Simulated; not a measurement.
Crystal: Gd2CCl2.

```xyz
5
Lattice="3.7633 0.0000 0.0000 -1.8817 3.2591 0.0000 0.0000 0.0000 9.4593" Properties=species:S:1:pos:R:3 pbc="T T T"
Gd    1.8817    1.0864    6.1036
Gd    0.0000    2.1727    3.3557
Cl    1.8817    1.0864    1.5674
Cl    0.0000    2.1727    7.8919
C     0.0000    0.0000    4.7297
```

| Quantity | Value |
| --- | --- |
| Program | unnamed code |
| Task | relaxation of cell and atoms |
| Functional | PBEsol |
| Potentials or basis | built-in PAW |
| Cutoff | 420 eV (not typed: the program's choice for these potentials) |
| k mesh | 8 × 8 × 3 |
| Occupations | fermi-dirac, width 0.05 eV |
| Spin | collinear spin, ferromagnetic start |
| Starting moments | [7.0, 7.0, 0.0, 0.0, 0.0] μB |
| Hubbard terms | Gd f U = 8 eV |

At the start: volume 23.20 Å³/atom.

Question: Where does the relaxation end?

Answer: It ends after 9 steps and the volume is 23.24 Å³/atom (+0.2 %); space group P-3m1 (No. 164, to 0.05 Å); moment 14.00 μB per cell.

The path:
```tsv
step	energy change (eV)	largest force (eV/Å)	volume (Å³)
1	0.0000	0.4066	116.02
2	-0.0345	0.1662	113.35
3	-0.0381	0.0553	114.92
4	-0.0385	0.0035	115.06
5	-0.0385	0.0139	115.42
6	-0.0385	0.0131	115.98
7	-0.0384	0.0035	116.22
8	-0.0386	0.0036	116.22
9	-0.0386	0.0036	116.22
```

Final structure:
```
CELL_PARAMETERS angstrom
3.73069 0.00000 0.00000
-1.86534 3.23087 0.00000
0.00000 0.00000 9.64230
ATOMIC_POSITIONS crystal
Gd 0.66667 0.33333 0.64183
Gd 0.33333 0.66667 0.35817
Cl 0.66667 0.33333 0.17778
Cl 0.33333 0.66667 0.82222
C 0.00000 0.00000 0.50000
```

Caveat: the magnetic or orbital state may not be the lowest; the plane-wave basis is chosen anew once the cell has moved, so the energies of steps on either side of that aren't comparable; this functional lacks dispersion, which binds the layers, so the pressure and a relaxed spacing across them are unreliable; the PAW data sets come from PBE, with cores solved anew for the run's functional, which leaves a small shift of forces and pressure.

The PBEsol+U cell relaxation behind this (5 atoms in its input) took 2.2 min on 2 threads of AMD EPYC 7R43 (Zen 3), with a peak memory of 0.64 GiB. The command was `dft run input.yaml --threads 2 --pin off --max-ram 5632MiB --backend cpu --events-out ev --progress --plain --runs-dir out`. The host was shared, and the program was a development build.
